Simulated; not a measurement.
# Rb2CoF6: one candidate structure

Where does Rb2CoF6 go from the start given, structure reported for this formula (Fm-3m, No. 225)?

Method: DFT PBE, scalar-relativistic, plane waves, PAW.

## (1) The structure to begin with

The structure is cubic, space group Fm-3m (No. 225). Conventional cell: a = 8.460 Å, b = 8.460 Å, c = 8.460 Å, α = 90.00°, β = 90.00°, γ = 90.00°. Rb (site symmetry -43m) is surrounded by 12 F at 3.03 Å. Co (site symmetry m-3m) has 6 F at 1.65 Å in its first shell of neighbours. F (site symmetry 4mm) has 1 Co at 1.65 Å in its first shell of neighbours.

Coordinates:

```cif
data_structure
_symmetry_space_group_name_H-M 'P 1'
_symmetry_Int_Tables_number 1
_cell_length_a 5.9821
_cell_length_b 5.9821
_cell_length_c 5.9821
_cell_angle_alpha 60.000
_cell_angle_beta 60.000
_cell_angle_gamma 60.000
_cell_volume 151.37
loop_
_atom_site_label
_atom_site_type_symbol
_atom_site_fract_x
_atom_site_fract_y
_atom_site_fract_z
_atom_site_occupancy
Rb1 Rb 0.25000 0.25000 0.25000 1
Rb2 Rb 0.75000 0.75000 0.75000 1
Co1 Co 0.00000 0.00000 0.00000 1
F1 F 0.80500 0.19500 0.19500 1
F2 F 0.19500 0.80500 0.19500 1
F3 F 0.19500 0.80500 0.80500 1
F4 F 0.80500 0.19500 0.80500 1
F5 F 0.19500 0.19500 0.80500 1
F6 F 0.80500 0.80500 0.19500 1
```

## (2) Probe: one point at the start

File input.yaml:

```yaml
crystal:
  lattice:
    - [0.0, 4.23, 4.23]
    - [4.23, 0.0, 4.23]
    - [4.23, 4.23, 0.0]
  atoms:
    - { symbol: Rb, position: [0.25, 0.25, 0.25] }
    - { symbol: Rb, position: [0.75, 0.75, 0.75] }
    - { symbol: Co, position: [0.0, 0.0, 0.0], spin: 3.0 }
    - { symbol: F, position: [0.805, 0.195, 0.195] }
    - { symbol: F, position: [0.195, 0.805, 0.195] }
    - { symbol: F, position: [0.195, 0.805, 0.805] }
    - { symbol: F, position: [0.805, 0.195, 0.805] }
    - { symbol: F, position: [0.195, 0.195, 0.805] }
    - { symbol: F, position: [0.805, 0.805, 0.195] }
basis:
  ecutwfc: 420
kpoints:
  mp_grid: { grid: [4, 4, 4] }
hamiltonian:
  xc: pbe
scf:
  occupations: { method: gaussian, width: 0.1 }
  lower_state_search: "off"
output:
  forces: true
  stress: true
  eigenvalues: true
  populations: true
magnetization:
  spin_polarized: true
```

On the command line:

```
dft run input.yaml --threads 1 --pin off --max-ram 2560MiB --backend cpu --events-out ev --progress --plain --runs-dir out
```

Output, cut to the lines that bear on the results:

```text
[...]
SCF converged after 14 iterations
Magnetization: 1.0000 μB (39.0000 up, 38.0000 down)
Absolute magnetization: 1.0469 μB (∫|ρ↑−ρ↓|, with the PAW one-centre terms)
Spin contamination: 0.0020 ħ² per cell (⟨S²⟩ above its minimum at these occupations)
[...]
Free energy (F): -16512.947161 eV
[...]
E sigma→0 (E₀):  -16512.912571 eV
Entropy (-TS):   -0.069179 eV (-7.687 meV/atom)
Fermi energy:    3.643886 eV
[...]
--- Forces (eV/Å), atoms counted from 1 ---
  atom   1  Rb     0.00000000     0.00000000     0.00000000
  atom   2  Rb     0.00000000    -0.00000000     0.00000000
  atom   3  Co    -0.00000000     0.00000000    -0.00000000
[...]
  atom   7  F      0.00000000    -5.43515209     0.00000000
  atom   8  F      0.00000000    -0.00000000     5.43515209
[...]
--- Stress (GPa, compression-positive) ---
       19.524483      -0.000000      -0.000000
       -0.000000      19.524483      -0.000000
        0.000000      -0.000000      19.524483
  P = ⅓ Tr σ = 19.5245 GPa (195.245 kbar)
--- Band table (eV; the first three rows and the last of 16) ---
[...]
--- Löwdin populations: 9 sites ---
  site symbol       q [e]    m [muB]
     0     Rb      8.1499     0.0008
     1     Rb      8.1499     0.0008
     2     Co     15.4718     0.7284
     3      F      7.4988     0.0437
     4      F      7.4988     0.0437
     5      F      7.4988     0.0437
     6      F      7.4988     0.0437
     7      F      7.4988     0.0437
     8      F      7.4988     0.0437
  spilling = 0.003059 (of n_electrons = 77.000000)
```

Wall time 12 s (1 thread of Arm Neoverse V2, shared host); peak memory 0.45 GiB.

By site:

```
atom  moment in the atom's sphere (μB)  Löwdin electrons
 Rb1                              0.00              8.15
 Rb2                              0.00              8.15
 Co3                              0.69             15.47
  F4                              0.03              7.50
  F5                              0.03              7.50
  F6                              0.03              7.50
  F7                              0.03              7.50
  F8                              0.03              7.50
  F9                              0.03              7.50
```

The Löwdin counts miss 0.23 of the 77 electrons, which the atomic orbitals do not span, so they are no charges.

The probe gives pressure 19.5 GPa, largest force 5.44 eV/Å, gap on this mesh none (metal). With stress or forces this large, a rough relaxation on a coarse mesh goes ahead of the careful one.

## (3) Coarse relaxation

input.yaml, as its differences from that of step 2:

```diff
@@ -8,3 +8,3 @@
     - { symbol: Rb, position: [0.75, 0.75, 0.75] }
-    - { symbol: Co, position: [0.0, 0.0, 0.0], spin: 3.0 }
+    - { symbol: Co, position: [0.0, 0.0, 0.0], spin: 0.76 }
     - { symbol: F, position: [0.805, 0.195, 0.195] }
@@ -31 +31,6 @@
   spin_polarized: true
+relax:
+  adjacent_minimum: "off"
+  f_tol: 0.04
+  max_steps: 70
+  cell: { stress_tol: 0.4 }
```

On the command line:

```
dft run input.yaml --threads 1 --pin off --max-ram 2560MiB --backend cpu --events-out ev --progress --plain --runs-dir out
```

Output:

```text
Warning: RAYON_NUM_THREADS=1 ignored (pool sized by the plan → 1); use --threads N
Engine: dft, aarch64-unknown-linux-gnu
Pseudopotentials: kind: paw
Pseudopotential: Rb, paw, valence charge 9, recommended cutoff 420 eV (normal), Rb.paw
Pseudopotential: Co, paw, valence charge 17, recommended cutoff 420 eV (normal), Co.paw
Pseudopotential: F, paw, valence charge 7, recommended cutoff 420 eV (normal), F.paw
Functional definition: PBE
  parameter kappa = 0.804
  parameter beta = 0.06672455060314922
  exchange = pbe_x(kappa = kappa, mu = beta*pi^2/3)
  correlation = pbe_c(beta = beta)
Crystal: 9 atoms, lattice volume = 151.374 Å³
Basis set: ecut = 420 eV, 2891 PW (Γ), exchange–correlation on 80×80×80 points (8 copies of the dense FFT grid, shifted against one another)
Bands: 48, of which v1, the nominal top of the filled ones, is band 39 counted from 1 (38 counted from 0)
Symmetry: 48 space group operations
Space group: Fm-3m (ITA 225), of the structure as read, at distance tolerance 5.3e-5 Å
Magnetic group: BNS 225.116 (UNI 1618), of the structure as read, at distance tolerance 5.3e-5 Å
k-points: 8 of 64
Non-local potential: Rb, projectors of the file, l = 0: 3, l = 1: 2, l = 2: 2
Non-local potential: Co, projectors of the file, l = 0: 3, l = 1: 2, l = 2: 3, l = 3: 1
Non-local potential: F, projectors of the file, l = 0: 2, l = 1: 2, l = 2: 1
PAW form: soft (Blöchl's): semilocal exchange-correlation on the pseudo side does not see the compensation charge
PAW one-centre angular grid: Rb, 110 points (default); XC on 64 Gauss nodes
PAW one-centre angular grid: Co, 590 points (default); XC on 64 Gauss nodes
PAW one-centre angular grid: F, 110 points (default); XC on 64 Gauss nodes
Initial density: superposition of atomic densities (chi_scale 0.1, normalization cell, long waves kept (reshape's long-wave potential 0.00 eV rms))
Starting moments: Σ|m| = 0.76 μB on 1 of 9 sites
Initial wavefunctions: pseudopotential atomic-orbital guess
Functional: x = pbe(κ = 0.804, μ = 0.2195149727645171), c = pbe(β = 0.06672455060314922)
SCF iter   1: F=—  HF=-16528.115847 eV  |F-HF|=—  |Δ(HF+E_count)|=         —  Δρ=1.69e-1 (↑1.27e-1 ↓1.69e-1)  dr2=9.98e1  dr2_m=8.49e-1  M=0.055 μB ∫|m|=0.142 μB  β_m=0.30  ethr=3.10e-3  ⟨swp⟩=6.6  Hψ=3394  notcnv=0  defer=10
preconditioner: auto → Kerker (q_TF=auto, 2.438 Å⁻¹)  [metal: Δε(μ)=0.005 eV  Ē_g=14.292 eV  σ=0.100 eV  W_gap=0.03  n_scr=26 (ndim 8)  ℏωp=24.3 eV  f_vac=0.138  D(μ)=17.64/eV (n_scr^D=258)]
spin=Collinear: Kerker preconditioning applied to the charge; magnetization (m = ρ↑ − ρ↓) channel mixes plain (no charge-response kernel on spin).
SCF iter   2: F=—  HF=-16515.542597 eV  |F-HF|=—  |Δ(HF+E_count)|=    1.26e1  Δρ=6.27e-2 (↑4.28e-2 ↓6.27e-2)  dr2=9.18e0  dr2_m=3.15e-1  M=1.000 μB ∫|m|=1.021 μB  β_m=1.00  ethr=3.10e-3  ⟨swp⟩=4.0  Hψ=2057  notcnv=0  defer=36
SCF iter   3: F=—  HF=-16513.980885 eV  |F-HF|=—  |Δ(HF+E_count)|=    1.56e0  Δρ=2.29e-2 (↑2.29e-2 ↓2.26e-2)  dr2=3.22e0  dr2_m=1.80e-3  M=1.000 μB ∫|m|=1.037 μB  β_m=0.30  ethr=3.10e-3  ⟨swp⟩=3.0  Hψ=1708  notcnv=0  defer=36
SCF iter   4: F=—  HF=-16513.379122 eV  |F-HF|=—  |Δ(HF+E_count)|=   6.02e-1  Δρ=1.52e-2 (↑1.52e-2 ↓1.47e-2)  dr2=1.01e0  dr2_m=2.83e-3  M=1.000 μB ∫|m|=1.040 μB  β_m=0.30  ethr=3.10e-3  ⟨swp⟩=3.1  Hψ=1726  notcnv=0  defer=44
Mixer restart at iter 4: flushing history
spin-set hold released at iteration 4 (site moments contracting): the magnetisation degrees of freedom join the quasi-Newton model from the next iteration; the mixer history was flushed
SCF iter   5: F=—  HF=-16513.102656 eV  |F-HF|=—  |Δ(HF+E_count)|=   2.76e-1  Δρ=8.67e-3 (↑7.50e-3 ↓8.67e-3)  dr2=6.13e-1  dr2_m=2.28e-3  M=1.000 μB ∫|m|=1.040 μB  β_m=0.34  ethr=1.32e-3  ⟨swp⟩=3.0  Hψ=1464  notcnv=0  defer=44
SCF iter   6: F=—  HF=-16513.050479 eV  |F-HF|=—  |Δ(HF+E_count)|=   5.22e-2  Δρ=5.14e-3 (↑5.00e-3 ↓5.14e-3)  dr2=3.65e-1  dr2_m=7.88e-4  M=1.000 μB ∫|m|=1.041 μB  β_m=0.67  ethr=7.96e-4  ⟨swp⟩=2.0  Hψ=921  notcnv=0  defer=44
SCF iter   7: F=—  HF=-16512.957013 eV  |F-HF|=—  |Δ(HF+E_count)|=   9.35e-2  Δρ=3.20e-3 (↑2.94e-3 ↓3.20e-3)  dr2=9.69e-2  dr2_m=1.54e-4  M=1.000 μB ∫|m|=1.044 μB  β_m=0.83  ethr=4.74e-4  ⟨swp⟩=2.8  Hψ=1277  notcnv=0  defer=44
SCF iter   8: F=—  HF=-16512.945458 eV  |F-HF|=—  |Δ(HF+E_count)|=   1.16e-2  Δρ=3.14e-3 (↑2.46e-3 ↓3.14e-3)  dr2=4.92e-2  dr2_m=2.20e-4  M=1.000 μB ∫|m|=1.045 μB  β_m=0.89  ethr=1.26e-4  ⟨swp⟩=2.1  Hψ=1330  notcnv=0  defer=45
SCF iter   9: F=—  HF=-16512.943504 eV  |F-HF|=—  |Δ(HF+E_count)|=   1.95e-3  Δρ=1.23e-3 (↑9.72e-4 ↓1.23e-3)  dr2=6.72e-3  dr2_m=3.60e-5  M=1.000 μB ∫|m|=1.044 μB  β_m=0.95  ethr=6.39e-5  ⟨swp⟩=2.6  Hψ=1340  notcnv=0  defer=45
SCF iter  10: F=—  HF=-16512.946133 eV  |F-HF|=—  |Δ(HF+E_count)|=   2.63e-3  Δρ=3.77e-4 (↑2.75e-4 ↓3.77e-4)  dr2=1.30e-3  dr2_m=8.84e-6  M=1.000 μB ∫|m|=1.044 μB  β_m=0.97  ethr=8.73e-6  ⟨swp⟩=2.0  Hψ=1142  notcnv=0  defer=45
SCF iter  11: F=—  HF=-16512.947099 eV  |F-HF|=—  |Δ(HF+E_count)|=   9.65e-4  Δρ=3.68e-4 (↑3.02e-4 ↓3.68e-4)  dr2=6.61e-4  dr2_m=1.98e-6  M=1.000 μB ∫|m|=1.044 μB  β_m=0.99  ethr=1.69e-6  ⟨swp⟩=2.0  Hψ=1094  notcnv=0  defer=45
SCF iter  12: F=—  HF=-16512.947109 eV  |F-HF|=—  |Δ(HF+E_count)|=   1.02e-5  Δρ=4.70e-5 (↑4.70e-5 ↓4.66e-5)  dr2=1.68e-5  dr2_m=1.66e-8  M=1.000 μB ∫|m|=1.044 μB  β_m=0.99  ethr=8.58e-7  ⟨swp⟩=2.0  Hψ=967  notcnv=0  defer=45
SCF iter  13: F=—  HF=-16512.947160 eV  |F-HF|=—  |Δ(HF+E_count)|=   5.12e-5  Δρ=1.22e-5 (↑1.09e-5 ↓1.22e-5)  dr2=1.08e-6  dr2_m=2.14e-9  M=1.000 μB ∫|m|=1.044 μB  β_m=1.00  ethr=2.19e-8  ⟨swp⟩=2.6  Hψ=1316  notcnv=0  defer=45
iter 14 did not close the SCF: its close was put off until two iterations running show no level that it waits for move by more than its bar (scf_convergence_deferred on its scf_iter line)
SCF iter  14: F=-16512.947161 eV  HF=-16512.947161 eV  |F-HF|=9.25e-9  |Δ(HF+E_count)|=   6.44e-7  Δρ=3.77e-6 (↑3.56e-6 ↓3.77e-6)  dr2=6.48e-8  dr2_m=4.23e-10  M=1.000 μB ∫|m|=1.044 μB  β_m=1.00  ethr=1.30e-10  ⟨swp⟩=11.7  Hψ=3922  notcnv=0
iter 15 did not close the SCF: its close was put off until two iterations running show no level that it waits for move by more than its bar (scf_convergence_deferred on its scf_iter line)
SCF iter  15: F=-16512.947161 eV  HF=-16512.947161 eV  |F-HF|=4.33e-9  |Δ(HF+E_count)|=   1.62e-8  Δρ=1.23e-6 (↑1.17e-6 ↓1.23e-6)  dr2=8.89e-9  dr2_m=1.05e-11  M=1.000 μB ∫|m|=1.044 μB  β_m=1.00  ethr=8.41e-11  ⟨swp⟩=2.0  Hψ=2179  notcnv=0
SCF iter  16: F=-16512.947161 eV  HF=-16512.947161 eV  |F-HF|=1.31e-10  |Δ(HF+E_count)|=   1.86e-9  Δρ=2.44e-7 (↑2.44e-7 ↓2.37e-7)  dr2=1.90e-10  dr2_m=3.14e-13  M=1.000 μB ∫|m|=1.044 μB  ethr=1.15e-11  ⟨swp⟩=2.4  Hψ=2103  notcnv=0
SCF 1 converged in 16 iterations: F = -16512.947161 eV  dr2 = 1.90e-10
relax step   1: F+E_penalty+E_count = -16512.94716072 eV  Δ(F+E_penalty+E_count) = +0.000e0 eV  max|allowed force component| = 5.435e0 eV/Å  Δτ_max = 0.0000 Å  P = +19.524 GPa  Ω = 151.374 Å³  (16 SCF iters, dr2 threshold 1.00e-7 eV, accepted)
[... from here on, the SCF cycles and remarks between the steps are left out ...]
relax step   2: F+E_penalty+E_count = -16514.52678561 eV  Δ(F+E_penalty+E_count) = -1.580e0 eV  max|allowed force component| = 2.558e0 eV/Å  Δτ_max = 0.0469 Å  P = +8.812 GPa  Ω = 157.040 Å³  energy of the carried Pulay correction = -1.691e-2 eV  (8 SCF iters, dr2 threshold 9.00e-7 eV, accepted)
relax step   3: F+E_penalty+E_count = -16515.11222988 eV  Δ(F+E_penalty+E_count) = -5.854e-1 eV  max|allowed force component| = 7.099e-1 eV/Å  Δτ_max = 0.0596 Å  P = +2.614 GPa  Ω = 157.448 Å³  energy of the carried Pulay correction = -1.810e-2 eV  (9 SCF iters, dr2 threshold 9.00e-7 eV, accepted)
relax step   4: F+E_penalty+E_count = -16515.16770289 eV  Δ(F+E_penalty+E_count) = -5.547e-2 eV  max|allowed force component| = 7.031e-2 eV/Å  Δτ_max = 0.0251 Å  P = -0.509 GPa  Ω = 159.971 Å³  energy of the carried Pulay correction = -2.542e-2 eV  (8 SCF iters, dr2 threshold 9.00e-7 eV, accepted)
relax step   5: F+E_penalty+E_count = -16515.17616153 eV  Δ(F+E_penalty+E_count) = -8.459e-3 eV  max|allowed force component| = 1.648e-2 eV/Å  Δτ_max = 0.0059 Å  P = +0.112 GPa  Ω = 157.552 Å³  energy of the carried Pulay correction = -1.841e-2 eV  (8 SCF iters, dr2 threshold 6.48e-7 eV, accepted)
relax step   6: F+E_penalty+E_count = -16515.20294477 eV  Δ(F+E_penalty+E_count) = -2.678e-2 eV  max|allowed force component| = 1.621e-2 eV/Å  Δτ_max = 0.0000 Å  P = +0.476 GPa  Ω = 157.552 Å³  stress off target by 4.76e-1 GPa  SCF on the basis re-selected at this cell (its energy is not comparable with the rows above)  (7 SCF iters)
relax step   7: F+E_penalty+E_count = -16515.19960110 eV  Δ(F+E_penalty+E_count) = +3.344e-3 eV  max|allowed force component| = 1.362e-3 eV/Å  Δτ_max = 0.0109 Å  P = +0.149 GPa  Ω = 160.472 Å³  energy of the carried Pulay correction = -9.585e-3 eV  (7 SCF iters, dr2 threshold 5.67e-7 eV, accepted)
relax step   8: F+E_penalty+E_count = -16515.20884540 eV  Δ(F+E_penalty+E_count) = -9.244e-3 eV  max|allowed force component| = 1.159e-3 eV/Å  Δτ_max = 0.0000 Å  P = +0.191 GPa  Ω = 160.472 Å³  stress off target by 1.91e-1 GPa  SCF on the basis re-selected at this cell (its energy is not comparable with the rows above)  (6 SCF iters)
basis re-selected at this cell: Δ(F+E_penalty+E_count) = -9.244e-3 eV, ΔP = +0.042 GPa vs the last step (what re-selecting the basis moved, of the pressure what is left beyond the Pulay correction that the steps carried, after the strain that the cell walked since its last selection, with what the two solves' SCF thresholds leave and, on support functions, any second-order correction that the steps lacked; it is no measure of the basis error at this ecutwfc). This SCF's stress stands 1.91e-1 GPa from its target on what of the cell is left free (relax.cell.stress_tol is 4.00e-1 GPa) and its largest allowed force component is 1.16e-3 eV/Å (relax.f_tol is 4.00e-2 eV/Å): within both
SCF converged after 6 iterations
Magnetization: 1.0000 μB (39.0000 up, 38.0000 down)
Absolute magnetization: 1.0856 μB (∫|ρ↑−ρ↓|, with the PAW one-centre terms)
Spin contamination: 0.0045 ħ² per cell (⟨S²⟩ above its minimum at these occupations)
Per-site moments (μB) at R_I (Å): [(0.0015032779903296958, 1.2660908513296534), (0.0015032779903295208, 1.2660908513296534), (0.7494904197412582, 0.7471257833175016), (0.02604025250942387, 0.7471257833175023), (0.026040252509423815, 0.7471257833175023), (0.026040252509423857, 0.7471257833175016), (0.026040252509423854, 0.7471257833175016), (0.026040252509423885, 0.7471257833175023), (0.026040252509423847, 0.7471257833175016)]
Free energy (F): -16515.208845 eV
Harris-Foulkes:  -16515.208845 eV  (|F-HF|=6.84e-9)
Internal energy: -16515.137495 eV  (E = F + TS)
E sigma→0 (E₀):  -16515.173170 eV
Entropy (-TS):   -0.071351 eV (-7.928 meV/atom)
Fermi energy:    2.132635 eV
--- Per-component energies (eV) ---
  E_band       = -951.277133
  E_kinetic    = 2067.000343
  E_local      = -11315.068280  (includes V_loc(G=0)·N_el)
  E_nonlocal   = 1230.463244
  E_hartree    = 4546.201119
  E_xc         = -898.066685
  E_vxc        = -1091.273089  (∫ρ·V_xc dr)
  E_paw        = -7940.859003  (= ΣΔE_a)
  E_vpaw       = -934.813280  (= ΣTr[D̂ρ^β])
  E_aug_tail   = 0.012598  (compensation charges beyond the density's cutoff)
  E_ewald      = -4204.820831
  E_smearing   = -0.071351  (= −TS)
  E_closure    = 0.000000  (closes the sum)
  Σ components = -16515.208845   (vs F -16515.208845, Δ=0.00e0)
--- Forces (eV/Å), atoms counted from 1 ---
  atom   1  Rb     0.00000000     0.00000000     0.00000000
  atom   2  Rb    -0.00000000    -0.00000000    -0.00000000
  atom   3  Co     0.00000000     0.00000000     0.00000000
  atom   4  F     -0.00115941    -0.00000000    -0.00000000
  atom   5  F      0.00000000    -0.00115941     0.00000000
  atom   6  F      0.00115941     0.00000000     0.00000000
  atom   7  F     -0.00000000     0.00115941    -0.00000000
  atom   8  F     -0.00000000     0.00000000    -0.00115941
  atom   9  F      0.00000000    -0.00000000     0.00115941
  max |Σ_I F_I| component: 9.62e-18 eV/Å
--- Stress (GPa, compression-positive) ---
        0.191469      -0.000000      -0.000000
       -0.000000       0.191469       0.000000
       -0.000000       0.000000       0.191469
  P = ⅓ Tr σ = 0.1915 GPa (1.915 kbar)
--- Band table (eV; the first three rows and the last of 16) ---
  k-point 0 ↑: bands = ["-94.4447", "-57.6431", "-57.6431", "-57.6431", "-21.7269", "-21.6482", "-19.9043", "-19.2996", "-19.2996", "-19.2996", "-19.2343", "-19.2343", "-6.0243", "-6.0243", "-6.0243", "-5.7760", "-5.7760", "-5.7760", "-2.9952", "-2.9364", "-2.9364", "-2.2034", "-2.2034", "-2.2034", "-1.6630", "-1.6630", "-1.6630", "-0.1832", "-0.1832", "-0.1832", "0.0065", "0.0065", "0.0065", "0.4361", "0.4361", "0.4361", "1.3512", "1.3512", "1.3512", "3.7435", "3.7435", "8.0059", "10.5157", "10.5157", "11.2111", "11.2111", "11.2111", "13.3249"]
[... 3 lines left out ...]
--- Relaxed structure (6 steps of the walk, 6 accepted, 2 SCFs on fresh bases) ---
  F+E_penalty+E_count = -16515.20884540 eV   max|allowed force component| = 1.159e-3 eV/Å   (the final SCF, on the basis selected at the relaxed cell)
  cell:  # Å, volume = 160.4717 Å³
    - [-2.0891024899433187e-33, 4.313099618033361, 4.313099618033361]
    - [4.313099618033361, 1.1082433736109172e-33, 4.313099618033361]
    - [4.313099618033361, 4.313099618033361, 2.5349475863655567e-33]
  atoms:
    - { symbol: Rb, position: [0.25, 0.25, 0.25] }
    - { symbol: Rb, position: [0.75, 0.75, 0.75] }
    - { symbol: Co, position: [-1.1847336584028624e-18, 8.429835646328057e-19, -2.2783339584671208e-20] }
    - { symbol: F, position: [0.7900333657271867, 0.2099666342728132, 0.20996663427281326] }
    - { symbol: F, position: [0.2099666342728132, 0.7900333657271867, 0.20996663427281326] }
    - { symbol: F, position: [0.20996663427281304, 0.790033365727187, 0.790033365727187] }
    - { symbol: F, position: [0.790033365727187, 0.20996663427281304, 0.790033365727187] }
    - { symbol: F, position: [0.2099666342728132, 0.2099666342728132, 0.7900333657271867] }
    - { symbol: F, position: [0.790033365727187, 0.790033365727187, 0.20996663427281304] }
--- Löwdin populations: 9 sites ---
  site symbol       q [e]    m [muB]
     0     Rb      8.1483     0.0008
     1     Rb      8.1483     0.0008
     2     Co     15.4799     0.7768
     3      F      7.4995     0.0359
     4      F      7.4995     0.0359
     5      F      7.4995     0.0359
     6      F      7.4995     0.0359
     7      F      7.4995     0.0359
     8      F      7.4995     0.0359
  spilling = 0.002942 (of n_electrons = 77.000000)
```

Run time: 67 s. Hardware: 1 thread of Arm Neoverse V2, shared host; peak memory 0.5 GiB.

Relaxation path:

| step | E - E(step 1) (eV/cell) | largest force component (eV/Å) | pressure (GPa) | volume (Å³) |
| --- | --- | --- | --- | --- |
| 1 | 0.0000 | 5.4351 | 19.52 | 151.37 |
| 2 | -1.5796 | 2.5579 | 8.81 | 157.04 |
| 3 | -2.1651 | 0.7099 | 2.61 | 157.45 |
| 4 | -2.2205 | 0.0703 | -0.51 | 159.97 |
| 5 | -2.2290 | 0.0165 | 0.11 | 157.55 |
| 6 | -2.2558 | 0.0162 | 0.48 | 157.55 |
| 7 | -2.2524 | 0.0014 | 0.15 | 160.47 |
| 8 | -2.2617 | 0.0012 | 0.19 | 160.47 |

Step 1 is the start. Steps 6, 8 each repeat the geometry before them on a plane-wave basis chosen anew, so the energy can jump there without any move. The walk judges its steps with a correction for the finite basis (Pulay term) that this column leaves out, so accepted steps can climb here and lower ones be refused.

Lengths and angles in the start's conventional setting:

|  | before | after | change |
| --- | --- | --- | --- |
| a (Å) | 8.460 | 8.626 | +2.0 % |
| b (Å) | 8.460 | 8.626 | +2.0 % |
| c (Å) | 8.460 | 8.626 | +2.0 % |
| volume (Å³/atom) | 16.82 | 17.83 | +6.0 % |
| shortest distance (Å) | 1.650 | 1.811 | +9.8 % |
| space group (0.01 Å) | Fm-3m | Fm-3m | same |

Forces and stress were held to the start's 48 operations: a distortion of lower symmetry was not tested.

Per atom:

| atom | moment in the atom's sphere (μB) | Löwdin electrons |
| --- | --- | --- |
| Rb1 | 0.00 | 8.15 |
| Rb2 | 0.00 | 8.15 |
| Co3 | 0.75 | 15.48 |
| F4 | 0.03 | 7.50 |
| F5 | 0.03 | 7.50 |
| F6 | 0.03 | 7.50 |
| F7 | 0.03 | 7.50 |
| F8 | 0.03 | 7.50 |
| F9 | 0.03 | 7.50 |

The Löwdin counts miss 0.23 of the 77 electrons, which the atomic orbitals do not span, so they are no charges.

(Part 1 of 3 ends here.)
